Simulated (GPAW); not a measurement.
# HfTeSe in GPAW: the effect of Hubbard term

Crystal: HfTeSe.

```xyz
3
Lattice="3.8840 0.0000 0.0000 -1.9420 3.3637 0.0000 0.0000 0.0000 6.7696" Properties=species:S:1:pos:R:3 pbc="T T T"
Hf    0.0000    0.0000    6.6461
Te    1.9420    1.1212    1.6972
Se    0.0000    2.2424    5.1958
```

The cell comes from a database or a generator and needn't be the stable form of this composition.

Alike in all runs:

- Program: GPAW 26.7.0
- Task: single point
- Functional: PBEsol
- Potentials or basis: PAW data sets generated in the run's folder for this functional
- Cutoff: 600 eV
- Basis: pw
- k mesh: 8 × 8 × 4
- Occupations: fermi-dirac, width 0.05 eV
- Spin: no spin polarisation
- Maxiter: 150

```tsv
Hubbard term	gap on the mesh (eV)	pressure (GPa)	largest force (eV/Å)
none	none	-1.9	0.06
Hf d U = 2 eV	0.13	0.1	0.28
Hf d U = 3 eV	0.28	1.1	0.43
Hf d U = 4 eV	0.44	2.0	0.59
Hf d U = 5 eV	0.60	3.0	0.75
Hf d U = 6 eV	0.76	4.0	0.90
Hf d U = 8 eV	?	?	?
```

Question: What does the run with Hubbard term Hf d U = 8 eV give?

Answer: gap on the mesh 1.04 eV; pressure 6.0 GPa; largest force 1.22 eV/Å.

Worked out: A straight line through the other rows of the pressure, of slope 0.979 GPa per eV, extrapolates to 5.9 GPa, against the run's 6.0. A parabola through the other rows of the largest force, of slope 0.199 eV/Å per eV there, extrapolates to 1.28 eV/Å, against the run's 1.22.


A k mesh can miss the band edges.

A gap of «none» marks a metal or a gap under the smearing width.

Wall times with 3 atoms in the input: PBEsol single point, 44 s; PBEsol+U single point (6 runs), 46 to 50 s each. They ran on one thread of Arm Neoverse V2. The times give a sense of scale, and aren't a controlled comparison. The hosts were shared with other jobs.
